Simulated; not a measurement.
# Be5Fe: candidate structures, part 2 of 3

Aim: relax 2 candidate structures of Be5Fe by the same steps and rank them by energy.

DFT PBE, scalar-relativistic, plane waves, PAW.

### Step 4. Changed: n_extra_bands 1

input.yaml

```yaml
crystal:
  lattice:
    - [0.0, 2.9132613926, 2.9132613926]
    - [2.9132613926, 0.0, 2.9132613926]
    - [2.9132613926, 2.9132613926, 0.0]
  atoms:
    - { symbol: Be, position: [0.8759237653, 0.8759237653, 0.8759237653] }
    - { symbol: Be, position: [0.8759237653, 0.8759237653, 0.3722287042] }
    - { symbol: Be, position: [0.8759237653, 0.3722287042, 0.8759237653] }
    - { symbol: Be, position: [0.3722287042, 0.8759237653, 0.8759237653] }
    - { symbol: Be, position: [0.5, 0.5, 0.5] }
    - { symbol: Fe, position: [0.25, 0.25, 0.25], spin: 1.6 }
basis:
  ecutwfc: 420
kpoints:
  mp_grid: { grid: [12, 12, 12] }
hamiltonian:
  xc: pbe
scf:
  occupations: { method: gaussian, width: 0.1 }
  n_extra_bands: 1
output:
  forces: true
  eigenvalues: true
  stress: true
magnetization:
  spin_polarized: true
```

Launch:

```bash
> dft run input.yaml --threads 1 --pin off --max-ram 2560MiB --backend cpu --events-out ev --progress --plain --runs-dir out
```

Log:

```text
Warning: the band count 14 (scf.n_extra_bands) hosts the net moment |M| = 1.6000 μB (N_el = 26) but caps the reachable moment at 2·n_bands − N_el = 2.0000 μB, below the 20 bands that the automatic rule leaves for it — a moment growing past the seed, or the majority channel's smearing tail, pins there with fewer empty majority states than that count leaves; raise or omit scf.n_extra_bands unless the cap is intended
Warning: RAYON_NUM_THREADS=1 ignored (pool sized by the plan → 1); use --threads N
scf.n_extra_bands = 1 over 13 filled bands (N_el = 26.0): the run solves 14 bands
Engine: dft, aarch64-unknown-linux-gnu
Pseudopotentials: kind: paw
Pseudopotential: Be, paw, valence charge 2, recommended cutoff 420 eV (normal), Be.paw
Pseudopotential: Fe, paw, valence charge 16, recommended cutoff 420 eV (normal), Fe.paw
Functional definition: PBE
  parameter kappa = 0.804
  parameter beta = 0.06672455060314922
  exchange = pbe_x(kappa = kappa, mu = beta*pi^2/3)
  correlation = pbe_c(beta = beta)
Crystal: 6 atoms, lattice volume = 49.450 Å³
Basis set: ecut = 420 eV, 941 PW (Γ), exchange–correlation on 60×60×60 points (8 copies of the dense FFT grid, shifted against one another)
Bands: 14, of which v1, the nominal top of the filled ones, is band 13 counted from 1 (12 counted from 0)
Symmetry: 24 space group operations
Space group: F-43m (ITA 216), of the structure as read, at distance tolerance 3.7e-5 Å
Magnetic group: BNS 216.74 (UNI 1576), of the structure as read, at distance tolerance 3.7e-5 Å
k-points: 72 of 1728 (time reversal used)
Non-local potential: Be, projectors of the file, l = 0: 2, l = 1: 2, l = 2: 1
Non-local potential: Fe, projectors of the file, l = 0: 3, l = 1: 2, l = 2: 3, l = 3: 1
PAW form: soft (Blöchl's): semilocal exchange-correlation on the pseudo side does not see the compensation charge
PAW one-centre angular grid: Be, 110 points (default); XC on 64 Gauss nodes
PAW one-centre angular grid: Fe, 590 points (default); XC on 64 Gauss nodes
Initial density: superposition of atomic densities (chi_scale 0.1, normalization cell)
Starting moments: Σ|m| = 1.6 μB on 1 of 6 sites
Initial wavefunctions: pseudopotential atomic-orbital guess
Functional: x = pbe(κ = 0.804, μ = 0.2195149727645171), c = pbe(β = 0.06672455060314922)
SCF iter   1: F=—  HF=-4946.416170 eV  |F-HF|=—  |Δ(HF+E_count)|=         —  Δρ=6.76e-2 (↑4.25e-2 ↓6.76e-2)  dr2=6.46e0  dr2_m=8.79e-2  M=1.888 μB ∫|m|=1.994 μB  β_m=0.30  ethr=3.10e-3  ⟨swp⟩=3.9  Hψ=9299  notcnv=0
Mixer restart at iter 1: flushing history
preconditioner: auto → Kerker (q_TF=auto, 2.451 Å⁻¹)  [metal: Δε(μ)=0.003 eV  Ē_g=4.112 eV  σ=0.100 eV  W_gap=0.02  n_scr=14 (ndim 8)  ℏωp=22.4 eV  f_vac=0.000  D(μ)=3.33/eV (n_scr^D=26)]
spin=Collinear: Kerker preconditioning applied to the charge; magnetization (m = ρ↑ − ρ↓) channel mixes plain (no charge-response kernel on spin).
SCF iter   2: F=—  HF=-4943.287480 eV  |F-HF|=—  |Δ(HF+E_count)|=    3.13e0  Δρ=4.23e-2 (↑4.23e-2 ↓1.63e-2)  dr2=9.51e-1  dr2_m=2.62e-1  M=2.000 μB ∫|m|=2.135 μB  β_m=0.29  ethr=3.10e-3  ⟨swp⟩=2.1  Hψ=5050  notcnv=0
WARN: iteration 2: the fill leaves next to no room in one spin channel (spin ↑): the net moment +1.9998 μB, against the cap that the 14 bands of a channel set, 2·14 − N_el = 2.0000 μB — raise scf.n_extra_bands
SCF iter   3: F=—  HF=-4944.361476 eV  |F-HF|=—  |Δ(HF+E_count)|=    1.07e0  Δρ=1.90e-2 (↑1.46e-2 ↓1.90e-2)  dr2=4.45e-1  dr2_m=8.25e-2  M=1.942 μB ∫|m|=2.091 μB  β_m=0.49  ethr=3.10e-3  ⟨swp⟩=2.1  Hψ=3901  notcnv=0
SCF iter   4: F=—  HF=-4944.699178 eV  |F-HF|=—  |Δ(HF+E_count)|=   3.38e-1  Δρ=1.31e-2 (↑3.71e-3 ↓1.31e-2)  dr2=1.17e-1  dr2_m=2.08e-2  M=1.704 μB ∫|m|=1.938 μB  β_m=0.75  ethr=1.71e-3  ⟨swp⟩=2.0  Hψ=3459  notcnv=0
SCF iter   5: F=—  HF=-4944.822205 eV  |F-HF|=—  |Δ(HF+E_count)|=   1.23e-1  Δρ=7.34e-3 (↑5.66e-3 ↓7.34e-3)  dr2=1.49e-2  dr2_m=1.78e-2  M=1.606 μB ∫|m|=1.817 μB  β_m=0.87  ethr=4.50e-4  ⟨swp⟩=2.0  Hψ=3303  notcnv=0
SCF iter   6: F=—  HF=-4944.842754 eV  |F-HF|=—  |Δ(HF+E_count)|=   2.05e-2  Δρ=3.10e-3 (↑3.10e-3 ↓2.62e-3)  dr2=3.54e-4  dr2_m=3.64e-3  M=1.495 μB ∫|m|=1.662 μB  β_m=0.94  ethr=5.73e-5  ⟨swp⟩=2.1  Hψ=3789  notcnv=0
SCF iter   7: F=—  HF=-4944.842665 eV  |F-HF|=—  |Δ(HF+E_count)|=   8.96e-5  Δρ=8.12e-4 (↑5.77e-4 ↓8.12e-4)  dr2=2.61e-5  dr2_m=2.18e-4  M=1.480 μB ∫|m|=1.627 μB  β_m=0.97  ethr=1.36e-6  ⟨swp⟩=2.0  Hψ=3706  notcnv=0
SCF iter   8: F=—  HF=-4944.842678 eV  |F-HF|=—  |Δ(HF+E_count)|=   1.39e-5  Δρ=2.22e-4 (↑1.52e-4 ↓2.22e-4)  dr2=1.93e-6  dr2_m=1.57e-5  M=1.474 μB ∫|m|=1.617 μB  β_m=0.98  ethr=1.00e-7  ⟨swp⟩=2.0  Hψ=3371  notcnv=0
SCF iter   9: F=—  HF=-4944.842681 eV  |F-HF|=—  |Δ(HF+E_count)|=   2.81e-6  Δρ=4.54e-5 (↑2.61e-5 ↓4.54e-5)  dr2=2.73e-7  dr2_m=5.72e-7  M=1.473 μB ∫|m|=1.615 μB  β_m=0.99  ethr=7.43e-9  ⟨swp⟩=2.0  Hψ=3551  notcnv=0
SCF iter  10: F=—  HF=-4944.842681 eV  |F-HF|=—  |Δ(HF+E_count)|=   1.73e-7  Δρ=5.51e-6 (↑5.51e-6 ↓3.32e-6)  dr2=5.04e-9  dr2_m=7.53e-9  M=1.472 μB ∫|m|=1.614 μB  β_m=1.00  ethr=1.05e-9  ⟨swp⟩=2.2  Hψ=3261  notcnv=0
SCF iter  11: F=-4944.842681 eV  HF=-4944.842681 eV  |F-HF|=4.42e-10  |Δ(HF+E_count)|=  4.66e-10  Δρ=3.28e-6 (↑3.28e-6 ↓1.64e-6)  dr2=1.08e-9  dr2_m=2.68e-9  M=1.472 μB ∫|m|=1.614 μB  ethr=1.94e-11  ⟨swp⟩=1.6  Hψ=6249  notcnv=0
SCF 1 converged in 11 iterations: F = -4944.842681 eV  dr2 = 1.08e-9
SCF converged after 11 iterations
Magnetization: 1.4721 μB (13.7360 up, 12.2640 down)
Absolute magnetization: 1.6158 μB (∫|ρ↑−ρ↓|, with the PAW one-centre terms)
Spin contamination: not available (both channels occupy the highest level that they solve, and more of it may lie above: more bands (scf.n_extra_bands) resolve it)
Per-site moments (μB) at R_I (Å): [(-4.250167864721112e-5, 0.8434648741438932), (-4.2501678647150404e-5, 0.8434648741438932), (-4.2501678647306413e-5, 0.8434648741438932), (-4.250167864722296e-5, 0.8434648741438932), (0.009936359340370128, 0.9970904657161902), (1.3528084034187664, 0.9957516353577321)]
Free energy (F): -4944.842681 eV
Harris-Foulkes:  -4944.842681 eV  (|F-HF|=4.42e-10)
Internal energy: -4944.824617 eV  (E = F + TS)
E sigma→0 (E₀):  -4944.833649 eV
Entropy (-TS):   -0.018064 eV (-3.011 meV/atom)
Fermi energy:    9.881538 eV
--- Per-component energies (eV) ---
  E_band       = -287.231148
  E_kinetic    = 459.673657
  E_local      = -3184.454439  (includes V_loc(G=0)·N_el)
  E_nonlocal   = 238.673813
  E_hartree    = 1380.376292
  E_xc         = -218.331918
  E_vxc        = -257.837614  (∫ρ·V_xc dr)
  E_paw        = -1662.937396  (= ΣΔE_a)
  E_vpaw       = -304.037566  (= ΣTr[D̂ρ^β])
  E_aug_tail   = 0.000770  (compensation charges beyond the density's cutoff)
  E_ewald      = -1957.825396
  E_smearing   = -0.018064  (= −TS)
  E_closure    = -0.000000  (closes the sum)
  Σ components = -4944.842681   (vs F -4944.842681, Δ=0.00e0)
--- Forces (eV/Å), atoms counted from 1 ---
  atom   1  Be    -0.00010397    -0.00010397    -0.00010397
  atom   2  Be     0.00010397     0.00010397    -0.00010397
  atom   3  Be     0.00010397    -0.00010397     0.00010397
  atom   4  Be    -0.00010397     0.00010397     0.00010397
  atom   5  Be    -0.00000000    -0.00000000    -0.00000000
  atom   6  Fe     0.00000000     0.00000000    -0.00000000
  max |Σ_I F_I| component: 1.16e-17 eV/Å
--- Stress (GPa, compression-positive) ---
        0.005688       0.000000      -0.000000
        0.000000       0.005688       0.000000
       -0.000000       0.000000       0.005688
  P = ⅓ Tr σ = 0.0057 GPa (0.057 kbar)
--- Band table (eV; the first three rows and the last of 144) ---
  k-point 0 ↑: bands = ["-77.2553", "-43.3153", "-43.3153", "-43.3153", "-0.1701", "6.6001", "6.6001", "6.6001", "6.6888", "7.7280", "7.7280", "10.5160", "10.5160", "10.5160"]
  k-point 1 ↑: bands = ["-77.2553", "-43.3154", "-43.3154", "-43.3154", "-0.0972", "6.2782", "6.6181", "6.6181", "6.8508", "7.7267", "7.7267", "10.1583", "10.4784", "10.4784"]
  k-point 2 ↑: bands = ["-77.2553", "-43.3156", "-43.3154", "-43.3154", "0.1209", "5.7141", "6.6649", "6.6649", "6.9348", "7.7361", "7.7361", "9.5539", "10.3400", "10.3400"]
  k-point 71 ↓: bands = ["-75.7395", "-41.8331", "-41.8330", "-41.8327", "3.6136", "3.8065", "4.3046", "4.5029", "8.3328", "9.1189", "9.1534", "9.4747", "9.9103", "10.6846"]
```

It took 17 s on 1 thread of Arm Neoverse V2, shared host; peak memory 0.4 GiB.

```
    run     ending  energy change  pressure (GPa)  gap (eV)  abs. moment (μB)  force (eV/Å)  cycles  time
 step 3  converged              0             0.0      0.00              1.62          0.00       -  77 s
variant  converged   0.0 meV/atom             0.0      0.00              1.62          0.00      11  17 s
```

With the changed band count the energy agrees within 0.5 meV/atom.

### Step 5. Candidate B: CaCu5 type (P6/mmm, No. 191)

It takes space group P6/mmm (No. 191, hexagonal). The conventional cell has a = 4.201 Å, b = 4.201 Å, c = 3.374 Å, α = 90.00°, β = 90.00°, γ = 120.00°. Be (site symmetry -6m2) has 6 Be at 2.08 Å as nearest neighbours. Around Be (site symmetry mmm) lie 8 Be at 2.08 to 2.10 Å. Fe (site symmetry 6/mmm) has 18 Be at 2.43 to 2.69 Å as nearest neighbours.

```xyz
6
Lattice="4.2005 0.0000 0.0000 -2.1003 3.6378 0.0000 0.0000 0.0000 3.3737" Properties=species:S:1:pos:R:3 pbc="T T T"
Be    0.0000    2.4252    0.0000
Be    2.1003    1.2126    0.0000
Be    2.1003    0.0000    1.6868
Be    1.0501    1.8189    1.6868
Be   -1.0501    1.8189    1.6868
Fe    0.0000    0.0000    0.0000
```

### Step 6. Probe: one point at the start (candidate B)

input.yaml

```yaml
crystal:
  lattice:
    - [4.2005252988, 0.0, 0.0]
    - [-2.1002626494, 3.637761618, 0.0]
    - [0.0, 0.0, 3.37365024]
  atoms:
    - { symbol: Be, position: [0.3333333333, 0.6666666667, 0.0] }
    - { symbol: Be, position: [0.6666666667, 0.3333333333, 0.0] }
    - { symbol: Be, position: [0.5, 0.0, 0.5] }
    - { symbol: Be, position: [0.5, 0.5, 0.5] }
    - { symbol: Be, position: [0.0, 0.5, 0.5] }
    - { symbol: Fe, position: [0.0, 0.0, 0.0], spin: 4.0 }
basis:
  ecutwfc: 420
kpoints:
  mp_grid: { grid: [6, 6, 6] }
hamiltonian:
  xc: pbe
scf:
  occupations: { method: gaussian, width: 0.1 }
  lower_state_search: "off"
output:
  forces: true
  stress: true
  eigenvalues: true
  populations: true
magnetization:
  spin_polarized: true
```

Launch:

```bash
> dft run input.yaml --threads 1 --pin off --max-ram 2560MiB --backend cpu --events-out ev --progress --plain --runs-dir out
```

Log (excerpt; [...] marks lines left out):

```text
Warning: RAYON_NUM_THREADS=1 ignored (pool sized by the plan → 1); use --threads N
[...]
[... 4 set-up lines as earlier in the session ...]
[...]
Crystal: 6 atoms, lattice volume = 51.551 Å³
[...]
--- Löwdin populations: 6 sites ---
  site symbol       q [e]    m [muB]
     0     Be      1.2065    -0.0037
     1     Be      1.2065    -0.0037
     2     Be      1.2382    -0.0037
     3     Be      1.2382    -0.0037
     4     Be      1.2382    -0.0037
     5     Fe     16.2931     2.0174
  spilling = 0.137661 (of n_electrons = 26.000000)
```

It took 6.2 s on 1 thread of Arm Neoverse V2, shared host; peak memory 0.33 GiB.

Per atom:

```
atom  moment in the atom's sphere (μB)  Löwdin electrons
 Be1                             -0.02              1.21
 Be2                             -0.02              1.21
 Be3                             -0.02              1.24
 Be4                             -0.02              1.24
 Be5                             -0.02              1.24
 Fe6                              1.98             16.29
```

The Löwdin counts miss 3.58 of the 26 electrons, which the atomic orbitals do not span, so they are no charges.

From the probe: pressure -1.6 GPa, largest force 0.00 eV/Å, gap on this mesh none (metal). By this gap the next run takes a mesh of 12×12×12.

[end of part 2 of 3]
